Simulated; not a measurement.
# SrTe: one candidate structure

Aim: relax SrTe from this start, LiPd type (P-6m2, No. 187), and see where it ends.

Program: an electronic-structure code. Level of theory: DFT PBE, scalar-relativistic, plane waves, PAW. These are calculated values, not measurements.

1 further run of the same task is left out (it didn't finish).

## (1) The structure to begin with

Symmetry: P-6m2, No. 187, hexagonal system. The conventional cell has a = 3.775 Å, b = 3.775 Å, c = 5.660 Å, α = 90.00°, β = 90.00°, γ = 120.00°. Around Sr (site symmetry -6m2) lie 6 Te at 3.57 Å and 6 Sr at 3.77 Å. Around Te (site symmetry -6m2) lie 6 Sr at 3.57 Å.

Coordinates:

```cif
data_structure
_symmetry_space_group_name_H-M 'P-6m2'
_symmetry_Int_Tables_number 187
_cell_length_a 3.7749
_cell_length_b 3.7749
_cell_length_c 5.6602
_cell_angle_alpha 90.000
_cell_angle_beta 90.000
_cell_angle_gamma 120.000
_cell_volume 69.85
loop_
_atom_site_label
_atom_site_type_symbol
_atom_site_symmetry_multiplicity
_atom_site_Wyckoff_symbol
_atom_site_fract_x
_atom_site_fract_y
_atom_site_fract_z
_atom_site_occupancy
Sr1 Sr 1 e 0.66667 0.33333 0.00000 1
Te1 Te 1 b 0.00000 0.00000 0.50000 1
```

This is candidate A: LiPd type (P-6m2, No. 187).

## (2) Quick check of gap, pressure and forces (candidate A)

input.yaml

```yaml
crystal:
  lattice:
    - [3.7748505704, 0.0, 0.0]
    - [-1.8874252852, 3.2691164895, 0.0]
    - [0.0, 0.0, 5.6602315269]
  atoms:
    - { symbol: Sr, position: [0.6666666667, 0.3333333333, 0.0] }
    - { symbol: Te, position: [0.0, 0.0, 0.5] }
basis:
  ecutwfc: 420
kpoints:
  mp_grid: { grid: [6, 6, 4] }
hamiltonian:
  xc: pbe
scf:
  occupations: { method: gaussian, width: 0.1 }
  lower_state_search: "off"
output:
  forces: true
  stress: true
  eigenvalues: true
```

On the command line:

```console
dft run input.yaml --threads 1 --pin off --max-ram 2560MiB --backend cpu --events-out ev --progress --plain --runs-dir out
```

What it wrote, shortened:

```text
Warning: RAYON_NUM_THREADS=1 ignored (pool sized by the plan → 1); use --threads N
[...]
Pseudopotentials: kind: paw
Pseudopotential: Sr, paw, valence charge 10, recommended cutoff 420 eV (normal), Sr.paw
Pseudopotential: Te, paw, valence charge 16, recommended cutoff 420 eV (normal), Te.paw
Functional definition: PBE
[...]
Crystal: 2 atoms, lattice volume = 69.850 Å³
Basis set: ecut = 420 eV, 1375 PW (Γ), exchange–correlation on 54×54×80 points (8 copies of the dense FFT grid, shifted against one another)
Bands: 17, of which v1, the nominal top of the filled ones, is band 13 counted from 1 (12 counted from 0)
Symmetry: 12 space group operations
Space group: P-6m2 (ITA 187), of the structure as read, at distance tolerance 4.1e-5 Å
[...]
SCF converged after 6 iterations
Free energy (F): -10525.482800 eV
[...]
E sigma→0 (E₀):  -10525.477550 eV
Entropy (-TS):   -0.010499 eV (-5.249 meV/atom)
Fermi energy:    8.656983 eV
[...]
--- Forces (eV/Å), atoms counted from 1 ---
  atom   1  Sr     0.00000000     0.00000000     0.00000000
  atom   2  Te     0.00000000    -0.00000000    -0.00000000
[...]
--- Stress (GPa, compression-positive) ---
        5.752598       0.000000       0.000000
        0.000000       5.752598       0.000000
        0.000000       0.000000     -10.711377
  P = ⅓ Tr σ = 0.2646 GPa (2.646 kbar)
--- Band table (eV; the first three rows and the last of 21) ---
  k-point 0: bands = ["-27.8258", "-27.8171", "-27.8171", "-27.7924", "-27.7924", "-27.5739", "-9.5081", "-9.4137", "-9.4137", "-2.8507", "5.6134", "6.7943", "9.5047", "9.5047", "11.9237", "11.9237", "12.3691"]
[...]
```

It took 2.3 s on 1 thread of Arm Neoverse V2, shared host; peak memory 0.3 GiB.

The probe gives pressure 0.3 GPa, largest force 0.00 eV/Å, gap on this mesh none (metal). By this gap the next run takes a mesh of 18×18×10.

## (3) Full relaxation (candidate A)

Changes to input.yaml since step 2:

```diff
@@ -11,3 +11,3 @@
 kpoints:
-  mp_grid: { grid: [6, 6, 4] }
+  mp_grid: { grid: [18, 18, 10] }
 hamiltonian:
@@ -16,3 +16,2 @@
   occupations: { method: gaussian, width: 0.1 }
-  lower_state_search: "off"
 output:
@@ -21 +20,10 @@
   eigenvalues: true
+  write_density: true
+  write_potential: true
+  elf: true
+  volumetric_format: npy
+relax:
+  adjacent_minimum: "off"
+  f_tol: 0.01
+  max_steps: 80
+  cell: { stress_tol: 0.05 }
```

On the command line:

```console
dft run input.yaml --threads 1 --pin off --max-ram 2560MiB --backend cpu --events-out ev --progress --plain --runs-dir out
```

What it wrote:

```text
Warning: RAYON_NUM_THREADS=1 ignored (pool sized by the plan → 1); use --threads N
Engine: dft, aarch64-unknown-linux-gnu
Pseudopotentials: kind: paw
Pseudopotential: Sr, paw, valence charge 10, recommended cutoff 420 eV (normal), Sr.paw
Pseudopotential: Te, paw, valence charge 16, recommended cutoff 420 eV (normal), Te.paw
Functional definition: PBE
  parameter kappa = 0.804
  parameter beta = 0.06672455060314922
  exchange = pbe_x(kappa = kappa, mu = beta*pi^2/3)
  correlation = pbe_c(beta = beta)
Crystal: 2 atoms, lattice volume = 69.850 Å³
Basis set: ecut = 420 eV, 1375 PW (Γ), exchange–correlation on 54×54×80 points (8 copies of the dense FFT grid, shifted against one another)
Bands: 17, of which v1, the nominal top of the filled ones, is band 13 counted from 1 (12 counted from 0)
Symmetry: 12 space group operations
Space group: P-6m2 (ITA 187), of the structure as read, at distance tolerance 4.1e-5 Å
k-points: 222 of 3240 (time reversal used)
Non-local potential: Sr, projectors of the file, l = 0: 3, l = 1: 2, l = 2: 2
Non-local potential: Te, projectors of the file, l = 0: 2, l = 1: 2, l = 2: 2, l = 3: 2
PAW form: soft (Blöchl's): semilocal exchange-correlation on the pseudo side does not see the compensation charge
PAW one-centre angular grid: Sr, 110 points (default); XC on 64 Gauss nodes
PAW one-centre angular grid: Te, 590 points (default); XC on 64 Gauss nodes
Initial density: superposition of atomic densities (neutral atoms: chi_scale 0, normalization atom), corrected by the library's trained network
Initial wavefunctions: pseudopotential atomic-orbital guess
Functional: x = pbe(κ = 0.804, μ = 0.2195149727645171), c = pbe(β = 0.06672455060314922)
SCF iter   1: F=—  HF=-10525.460155 eV  |F-HF|=—  |Δ(HF+E_count)|=         —  Δρ=3.72e-3  dr2=5.32e-2  ethr=1.77e-3  ⟨swp⟩=9.3  Hψ=24884  notcnv=0
preconditioner: auto → Kerker (q_TF=auto, 2.314 Å⁻¹)  [metal: Δε(μ)=0.005 eV  Ē_g=6.718 eV  σ=0.100 eV  W_gap=0.03  n_scr=22 (ndim 8)  ℏωp=12.6 eV  f_vac=0.000  D(μ)=2.40/eV (n_scr^D=22)]
SCF iter   2: F=—  HF=-10525.455769 eV  |F-HF|=—  |Δ(HF+E_count)|=   4.39e-3  Δρ=1.48e-3  dr2=7.47e-3  ethr=2.05e-4  ⟨swp⟩=1.1  Hψ=5564  notcnv=0
SCF iter   3: F=—  HF=-10525.455180 eV  |F-HF|=—  |Δ(HF+E_count)|=   5.89e-4  Δρ=6.21e-4  dr2=6.69e-4  ethr=2.87e-5  ⟨swp⟩=1.3  Hψ=3830  notcnv=0
SCF iter   4: F=—  HF=-10525.455176 eV  |F-HF|=—  |Δ(HF+E_count)|=   4.64e-6  Δρ=2.22e-4  dr2=5.89e-5  ethr=2.57e-6  ⟨swp⟩=2.3  Hψ=5037  notcnv=0
SCF iter   5: F=—  HF=-10525.455164 eV  |F-HF|=—  |Δ(HF+E_count)|=   1.20e-5  Δρ=5.07e-5  dr2=2.42e-6  ethr=2.27e-7  ⟨swp⟩=2.0  Hψ=4890  notcnv=0
SCF iter   6: F=—  HF=-10525.455165 eV  |F-HF|=—  |Δ(HF+E_count)|=   1.04e-6  Δρ=1.25e-5  dr2=1.56e-7  ethr=9.29e-9  ⟨swp⟩=2.7  Hψ=6529  notcnv=0
SCF iter   7: F=-10525.455165 eV  HF=-10525.455165 eV  |F-HF|=1.84e-9  |Δ(HF+E_count)|=   3.62e-8  Δρ=2.97e-6  dr2=1.36e-8  ethr=3.85e-10  ⟨swp⟩=12.2  Hψ=31069  notcnv=0
SCF 1 converged in 7 iterations: F = -10525.455165 eV  dr2 = 1.36e-8
relax step   1: F+E_penalty+E_count = -10525.45516480 eV  Δ(F+E_penalty+E_count) = +0.000e0 eV  max|allowed force component| = 6.592e-17 eV/Å  Δτ_max = 0.0000 Å  P = +0.169 GPa  Ω = 69.850 Å³  (7 SCF iters, dr2 threshold 1.00e-7 eV, accepted)
Crystal: 2 atoms, lattice volume = 69.835 Å³
Basis set: ecut = 420 eV, 1349 PW (Γ), exchange–correlation on 54×54×80 points (8 copies of the dense FFT grid, shifted against one another)
Initial density: handed on by an earlier stage of this run
Initial wavefunctions: those handed on with the density
iter 1 solved again at ethr=1.05e-3 eV; its pass at ethr=3.10e-3 eV (dr2=2.72e-1 eV) is discarded
SCF iter   1: F=—  HF=-10525.895585 eV  |F-HF|=—  |Δ(HF+E_count)|=         —  Δρ=9.18e-3  dr2=2.73e-1  ethr=1.05e-3  ⟨swp⟩=1.0  Hψ=27620  notcnv=0
preconditioner: auto → Kerker (q_TF=auto, 2.314 Å⁻¹)  [metal: Δε(μ)=0.016 eV  Ē_g=6.986 eV  σ=0.100 eV  W_gap=0.09  n_scr=20 (ndim 8)  ℏωp=12.6 eV  f_vac=0.000  D(μ)=1.03/eV (n_scr^D=2)]
SCF iter   2: F=—  HF=-10525.859365 eV  |F-HF|=—  |Δ(HF+E_count)|=   3.62e-2  Δρ=5.24e-3  dr2=9.63e-2  ethr=1.05e-3  ⟨swp⟩=1.1  Hψ=3808  notcnv=0
SCF iter   3: F=—  HF=-10525.841238 eV  |F-HF|=—  |Δ(HF+E_count)|=   1.81e-2  Δρ=1.46e-3  dr2=1.90e-3  ethr=3.70e-4  ⟨swp⟩=2.0  Hψ=5085  notcnv=0
SCF iter   4: F=—  HF=-10525.841263 eV  |F-HF|=—  |Δ(HF+E_count)|=   2.49e-5  Δρ=5.73e-4  dr2=7.05e-4  ethr=7.32e-6  ⟨swp⟩=2.6  Hψ=7029  notcnv=0
SCF iter   5: F=—  HF=-10525.841189 eV  |F-HF|=—  |Δ(HF+E_count)|=   7.38e-5  Δρ=1.89e-4  dr2=9.36e-5  ethr=2.71e-6  ⟨swp⟩=2.3  Hψ=5335  notcnv=0
SCF iter   6: F=—  HF=-10525.841189 eV  |F-HF|=—  |Δ(HF+E_count)|=   1.85e-7  Δρ=7.79e-5  dr2=1.53e-5  ethr=3.60e-7  ⟨swp⟩=2.0  Hψ=4501  notcnv=0
SCF iter   7: F=-10525.841188 eV  HF=-10525.841188 eV  |F-HF|=6.42e-8  |Δ(HF+E_count)|=   9.50e-7  Δρ=1.35e-5  dr2=1.38e-7  ethr=7.69e-10  ⟨swp⟩=12.3  Hψ=34634  notcnv=0
SCF 2 converged in 7 iterations: F = -10525.841188 eV  dr2 = 1.38e-7
relax step   2: F+E_penalty+E_count = -10525.84118836 eV  Δ(F+E_penalty+E_count) = -3.860e-1 eV  max|allowed force component| = 1.422e-16 eV/Å  Δτ_max = 0.0000 Å  P = +0.634 GPa  Ω = 69.835 Å³  energy of the carried Pulay correction = +2.130e-6 eV  (7 SCF iters, dr2 threshold 2.00e-7 eV, accepted)
Crystal: 2 atoms, lattice volume = 69.657 Å³
Basis set: ecut = 420 eV, 1409 PW (Γ), exchange–correlation on 54×54×80 points (8 copies of the dense FFT grid, shifted against one another)
iter 1 solved again at ethr=4.16e-4 eV; its pass at ethr=3.10e-3 eV (dr2=1.08e-1 eV) is discarded
SCF iter   1: F=—  HF=-10526.296867 eV  |F-HF|=—  |Δ(HF+E_count)|=         —  Δρ=6.37e-3  dr2=1.08e-1  ethr=4.16e-4  ⟨swp⟩=1.0  Hψ=27699  notcnv=0
preconditioner: auto → Kerker (q_TF=auto, 2.315 Å⁻¹)  [metal: Δε(μ)=0.013 eV  Ē_g=7.106 eV  σ=0.100 eV  W_gap=0.07  n_scr=20 (ndim 8)  ℏωp=12.6 eV  f_vac=0.000  D(μ)=0.96/eV (n_scr^D=2)]
SCF iter   2: F=—  HF=-10526.282186 eV  |F-HF|=—  |Δ(HF+E_count)|=   1.47e-2  Δρ=3.88e-3  dr2=4.33e-2  ethr=4.16e-4  ⟨swp⟩=1.0  Hψ=3775  notcnv=0
SCF iter   3: F=—  HF=-10526.272469 eV  |F-HF|=—  |Δ(HF+E_count)|=   9.72e-3  Δρ=1.08e-3  dr2=2.23e-3  ethr=1.67e-4  ⟨swp⟩=2.0  Hψ=4337  notcnv=0
SCF iter   4: F=—  HF=-10526.272301 eV  |F-HF|=—  |Δ(HF+E_count)|=   1.68e-4  Δρ=5.09e-4  dr2=3.43e-4  ethr=8.58e-6  ⟨swp⟩=2.4  Hψ=5997  notcnv=0
SCF iter   5: F=—  HF=-10526.272337 eV  |F-HF|=—  |Δ(HF+E_count)|=   3.55e-5  Δρ=1.30e-4  dr2=1.80e-5  ethr=1.32e-6  ⟨swp⟩=2.3  Hψ=5887  notcnv=0
SCF iter   6: F=—  HF=-10526.272359 eV  |F-HF|=—  |Δ(HF+E_count)|=   2.24e-5  Δρ=3.44e-5  dr2=7.85e-7  ethr=6.91e-8  ⟨swp⟩=2.3  Hψ=5436  notcnv=0
SCF iter   7: F=-10526.272360 eV  HF=-10526.272360 eV  |F-HF|=3.00e-8  |Δ(HF+E_count)|=   9.69e-7  Δρ=8.79e-6  dr2=6.30e-8  ethr=7.69e-10  ⟨swp⟩=14.1  Hψ=34770  notcnv=0
SCF 3 converged in 7 iterations: F = -10526.272360 eV  dr2 = 6.30e-8
relax step   3: F+E_penalty+E_count = -10526.27236014 eV  Δ(F+E_penalty+E_count) = -4.312e-1 eV  max|allowed force component| = 2.891e-17 eV/Å  Δτ_max = 0.0000 Å  P = +1.202 GPa  Ω = 69.657 Å³  energy of the carried Pulay correction = +1.686e-5 eV  (7 SCF iters, dr2 threshold 2.00e-7 eV, accepted)
[... from here on, the SCF cycles and remarks between the steps are left out ...]
relax step   4: F+E_penalty+E_count = -10526.70083982 eV  Δ(F+E_penalty+E_count) = -4.285e-1 eV  max|allowed force component| = 7.691e-17 eV/Å  Δτ_max = 0.0000 Å  P = +1.941 GPa  Ω = 69.318 Å³  energy of the carried Pulay correction = +4.408e-5 eV  (7 SCF iters, dr2 threshold 2.00e-7 eV, accepted)
relax step   5: F+E_penalty+E_count = -10527.07628598 eV  Δ(F+E_penalty+E_count) = -3.754e-1 eV  max|allowed force component| = 5.956e-17 eV/Å  Δτ_max = 0.0000 Å  P = +2.494 GPa  Ω = 69.531 Å³  energy of the carried Pulay correction = +2.866e-5 eV  (6 SCF iters, dr2 threshold 2.00e-7 eV, accepted)
relax step   6: F+E_penalty+E_count = -10527.31360882 eV  Δ(F+E_penalty+E_count) = -2.373e-1 eV  max|allowed force component| = 9.830e-18 eV/Å  Δτ_max = 0.0000 Å  P = +1.662 GPa  Ω = 71.942 Å³  energy of the carried Pulay correction = -1.539e-4 eV  (6 SCF iters, dr2 threshold 2.00e-7 eV, accepted)
relax step   7: F+E_penalty+E_count = -10527.36549625 eV  Δ(F+E_penalty+E_count) = -5.189e-2 eV  max|allowed force component| = 5.493e-17 eV/Å  Δτ_max = 0.0000 Å  P = -0.385 GPa  Ω = 76.037 Å³  energy of the carried Pulay correction = -4.512e-4 eV  (6 SCF iters, dr2 threshold 2.00e-7 eV, accepted)
relax step   8: F+E_penalty+E_count = -10527.36637424 eV  Δ(F+E_penalty+E_count) = -8.780e-4 eV  max|allowed force component| = 2.255e-17 eV/Å  Δτ_max = 0.0000 Å  P = +0.096 GPa  Ω = 75.118 Å³  energy of the carried Pulay correction = -3.857e-4 eV  (5 SCF iters, dr2 threshold 2.00e-7 eV, accepted)
relax step   9: F+E_penalty+E_count = -10527.36645313 eV  Δ(F+E_penalty+E_count) = -7.889e-5 eV  max|allowed force component| = 1.156e-17 eV/Å  Δτ_max = 0.0000 Å  P = -0.001 GPa  Ω = 75.296 Å³  energy of the carried Pulay correction = -3.985e-4 eV  (4 SCF iters, dr2 threshold 8.89e-8 eV, accepted)
relax step  10: F+E_penalty+E_count = -10527.39217269 eV  Δ(F+E_penalty+E_count) = -2.572e-2 eV  max|allowed force component| = 2.139e-17 eV/Å  Δτ_max = 0.0000 Å  P = +0.616 GPa  Ω = 75.296 Å³  stress off target by 9.13e-1 GPa  SCF on the basis re-selected at this cell (its energy is not comparable with the rows above)  (7 SCF iters)
relax step  11: F+E_penalty+E_count = -10527.39727040 eV  Δ(F+E_penalty+E_count) = -5.098e-3 eV  max|allowed force component| = 2.371e-17 eV/Å  Δτ_max = 0.0000 Å  P = +0.155 GPa  Ω = 76.550 Å³  energy of the carried Pulay correction = -8.620e-5 eV  (5 SCF iters, dr2 threshold 2.00e-7 eV, accepted)
relax step  12: F+E_penalty+E_count = -10527.39756693 eV  Δ(F+E_penalty+E_count) = -2.965e-4 eV  max|allowed force component| = 3.296e-17 eV/Å  Δτ_max = 0.0000 Å  P = -0.006 GPa  Ω = 77.002 Å³  energy of the carried Pulay correction = -1.169e-4 eV  (5 SCF iters, dr2 threshold 1.21e-7 eV, accepted)
iter 1 solved again at ethr=3.33e-7 eV; its pass at ethr=3.10e-3 eV (dr2=8.65e-5 eV) is discarded
SCF iter   1: F=—  HF=-10527.397207 eV  |F-HF|=—  |Δ(HF+E_count)|=         —  Δρ=1.41e-4  dr2=3.71e-7  ethr=3.33e-7  ⟨swp⟩=4.7  Hψ=38037  notcnv=0
preconditioner: auto → Resta (q_TF=auto, 2.277 Å⁻¹)  ε∞=3.5  [insulator: Δε(μ)=1.857 eV  Ē_g=7.528 eV  σ=0.100 eV  W_gap=1.00  n_scr=20 (ndim 8)  ℏωp=12.0 eV  f_vac=0.049  D(μ)=0.00/eV (n_scr^D=0)  ε∞_Penn≈3.5]
SCF iter   2: F=—  HF=-10527.397563 eV  |F-HF|=—  |Δ(HF+E_count)|=   3.56e-4  Δρ=7.12e-5  dr2=9.53e-8  ethr=1.43e-9  ⟨swp⟩=2.2  Hψ=6206  notcnv=0
SCF iter   3: F=—  HF=-10527.397683 eV  |F-HF|=—  |Δ(HF+E_count)|=   1.20e-4  Δρ=6.80e-6  dr2=5.93e-9  ethr=3.67e-10  ⟨swp⟩=2.2  Hψ=5434  notcnv=0
SCF iter   4: F=—  HF=-10527.397684 eV  |F-HF|=—  |Δ(HF+E_count)|=   1.04e-6  Δρ=7.84e-7  dr2=1.45e-9  ethr=2.28e-11  ⟨swp⟩=2.3  Hψ=5095  notcnv=0
SCF iter   5: F=—  HF=-10527.397684 eV  |F-HF|=—  |Δ(HF+E_count)|=   1.52e-9  Δρ=3.60e-7  dr2=2.16e-10  ethr=5.58e-12  ⟨swp⟩=2.0  Hψ=4570  notcnv=0
SCF iter   6: F=-10527.397684 eV  HF=-10527.397684 eV  |F-HF|=1.46e-11  |Δ(HF+E_count)|=  9.13e-10  Δρ=7.90e-8  dr2=1.31e-11  ethr=1.00e-12  ⟨swp⟩=6.9  Hψ=23886  notcnv=0
SCF 13 converged in 6 iterations: F = -10527.397684 eV  dr2 = 1.31e-11
relax step  13: F+E_penalty+E_count = -10527.39768396 eV  Δ(F+E_penalty+E_count) = -1.170e-4 eV  max|allowed force component| = 3.065e-17 eV/Å  Δτ_max = 0.0000 Å  P = -0.006 GPa  Ω = 77.002 Å³  stress off target by 6.70e-3 GPa  SCF on the basis re-selected at this cell (its energy is not comparable with the rows above)  (6 SCF iters)
basis re-selected at this cell: Δ(F+E_penalty+E_count) = -1.170e-4 eV, ΔP = +0.000 GPa vs the last step (what re-selecting the basis moved, of the pressure what is left beyond the Pulay correction that the steps carried, after the strain that the cell walked since its last selection, with what the two solves' SCF thresholds leave and, on support functions, any second-order correction that the steps lacked; it is no measure of the basis error at this ecutwfc). This SCF's stress stands 6.70e-3 GPa from its target on what of the cell is left free (relax.cell.stress_tol is 5.00e-2 GPa) and its largest allowed force component is 3.06e-17 eV/Å (relax.f_tol is 1.00e-2 eV/Å): within both
SCF converged after 6 iterations
Free energy (F): -10527.397684 eV
Harris-Foulkes:  -10527.397684 eV  (|F-HF|=1.46e-11)
Internal energy: -10527.397684 eV  (E = F + TS)
E sigma→0 (E₀):  -10527.397684 eV
Fermi energy:    7.408028 eV
--- Per-component energies (eV) ---
  E_band       = -382.213965
  E_kinetic    = 425.495587
  E_local      = -2164.957556  (includes V_loc(G=0)·N_el)
  E_nonlocal   = -108.003364
  E_hartree    = 1076.934291
  E_xc         = -298.038783
  E_vxc        = -266.783417  (∫ρ·V_xc dr)
  E_paw        = -7357.671547  (= ΣΔE_a)
  E_vpaw       = -421.833740  (= ΣTr[D̂ρ^β])
  E_aug_tail   = -0.000198  (compensation charges beyond the density's cutoff)
  E_ewald      = -2101.156114
  E_smearing   = -0.000000  (= −TS)
  E_closure    = 0.000000  (closes the sum)
  Σ components = -10527.397684   (vs F -10527.397684, Δ=0.00e0)
--- Forces (eV/Å), atoms counted from 1 ---
  atom   1  Sr     0.00000000     0.00000000    -0.00000000
  atom   2  Te     0.00000000    -0.00000000     0.00000000
  max |Σ_I F_I| component: 4.05e-17 eV/Å
--- Stress (GPa, compression-positive) ---
       -0.006703       0.000000      -0.000000
        0.000000      -0.006703      -0.000000
       -0.000000      -0.000000      -0.003227
  P = ⅓ Tr σ = -0.0055 GPa (-0.055 kbar)
--- Band table (eV; the first three rows and the last of 222) ---
  k-point 0: bands = ["-28.6756", "-28.6756", "-28.6711", "-28.6683", "-28.6683", "-28.4928", "-10.4954", "-10.4954", "-10.4153", "-3.5309", "5.9153", "5.9153", "6.4782", "8.3345", "8.9142", "11.4462", "11.4462"]
  k-point 1: bands = ["-28.6757", "-28.6757", "-28.6709", "-28.6683", "-28.6683", "-28.4923", "-10.4940", "-10.4940", "-10.4316", "-3.4792", "5.9012", "5.9471", "5.9471", "8.8577", "9.1099", "10.8910", "10.8910"]
  k-point 2: bands = ["-28.6758", "-28.6758", "-28.6704", "-28.6682", "-28.6682", "-28.4908", "-10.4902", "-10.4902", "-10.4738", "-3.3391", "4.9585", "6.0320", "6.0320", "9.4238", "9.8971", "10.3597", "10.3597"]
  k-point 221: bands = ["-28.6855", "-28.6763", "-28.6685", "-28.6679", "-28.6678", "-28.4733", "-10.5455", "-10.5313", "-10.5301", "-2.8472", "4.3526", "4.4998", "5.3298", "9.3247", "10.3858", "11.5946", "12.6837"]
--- Relaxed structure (11 steps of the walk, 11 accepted, 2 SCFs on fresh bases) ---
  F+E_penalty+E_count = -10527.39768396 eV   max|allowed force component| = 3.065e-17 eV/Å   (the final SCF, on the basis selected at the relaxed cell)
  cell:  # Å, volume = 77.0016 Å³
    - [4.59082248751147, -3.765975732724328e-33, -4.70746966590541e-34]
    - [-2.295411243755735, 3.975768898449802, -2.328946939350699e-18]
    - [-7.058655095818214e-34, -4.032398029564809e-18, 4.218791878327972]
  atoms:
    - { symbol: Sr, position: [0.6666666666666665, 0.33333333333333326, 2.1666711874356403e-34] }
    - { symbol: Te, position: [-3.7007434155248937e-17, -1.829633447167874e-33, 0.49999999999999994] }
```

It took 7.4 min on 1 thread of Arm Neoverse V2, shared host; peak memory 0.61 GiB.

Step by step:

```
step  energy from step 1 (eV/cell)  largest force component (eV/Å)  pressure (GPa)  volume (Å³)
   1                        0.0000                          0.0000            0.17        69.85
   2                       -0.3860                          0.0000            0.63        69.83
   3                       -0.8172                          0.0000            1.20        69.66
   4                       -1.2457                          0.0000            1.94        69.32
   5                       -1.6211                          0.0000            2.49        69.53
   6                       -1.8584                          0.0000            1.66        71.94
   7                       -1.9103                          0.0000           -0.38        76.04
   8                       -1.9112                          0.0000            0.10        75.12
   9                       -1.9113                          0.0000            0.00        75.30
  10                       -1.9370                          0.0000            0.62        75.30
  11                       -1.9421                          0.0000            0.16        76.55
  12                       -1.9424                          0.0000           -0.01        77.00
  13                       -1.9425                          0.0000           -0.01        77.00
```

Step 1 is the start. Steps 10, 13 each repeat the geometry before them on a plane-wave basis chosen anew, so the energy can jump there without any move.

|  | before | after | change |
| --- | --- | --- | --- |
| a (Å) | 3.775 | 4.591 | +21.6 % |
| b (Å) | 3.775 | 4.591 | +21.6 % |
| c (Å) | 5.660 | 4.219 | -25.5 % |
| volume (Å³/atom) | 34.92 | 38.50 | +10.2 % |
| shortest distance (Å) | 3.572 | 3.387 | -5.2 % |
| space group (0.01 Å) | P-6m2 | P-6m2 | same |

The run keeps the 12 symmetry operations of the start, so it could not have lowered the symmetry.

Density in a lattice plane of the grid's cell (edges 4.59 and 4.22 Å, at 0.333 of the third edge), which holds Sr.

Ten even steps from '0' (0.03 e/Å³) to '9' (2.58 e/Å³):
```
000000000002589989985200
000000000001368999863100
000000000000135666531000
000000000000011222110000
000000000000000000000000
000000000000000000000000
000000000000000000000000
000000000000000000000000
000000000000000000000000
000000000000000000000000
000000000000000000000000
000000000000000000000000
000000000000000000000000
000000000000011222110000
000000000000135666531000
000000000001368999863100
000000000002589989985200
000000000012599757995200
```
Columns run along the first of these edges and rows up along the second, over one cell in 24 and 18 even steps from the bottom left corner. Atoms in the plane (fractional): Sr at (0.67, 0.00).

ELF in the same plane.

Ten even steps from '0' (0.02) to '9' (0.85):
```
000010000148997424799841
001222100036999888999620
123555321013799999997310
246777642101357898753101
567888765210012343210012
678888876531000000000135
788888887642100000001246
788888888754210000012457
788878888764210000012467
788888888754210000012457
788888887642100000001246
678888876531000000000135
567888765210012343210012
246777642101357898753101
123555321013799999997310
001222100036999888999620
000010000148997424799841
000000000158996101599851
```
Columns run along the first of these edges and rows up along the second, over one cell in 24 and 18 even steps from the bottom left corner. Atoms in the plane (fractional): Sr at (0.67, 0.00).

Both are smooth fields of the valence electrons: close to the nuclei they are not physical.

Maxima of ELF outside the ion cores: 0.77 beside Te, off the lines to its neighbours, 1.4 Å from Te.

(Continued in part 2 of 2.)
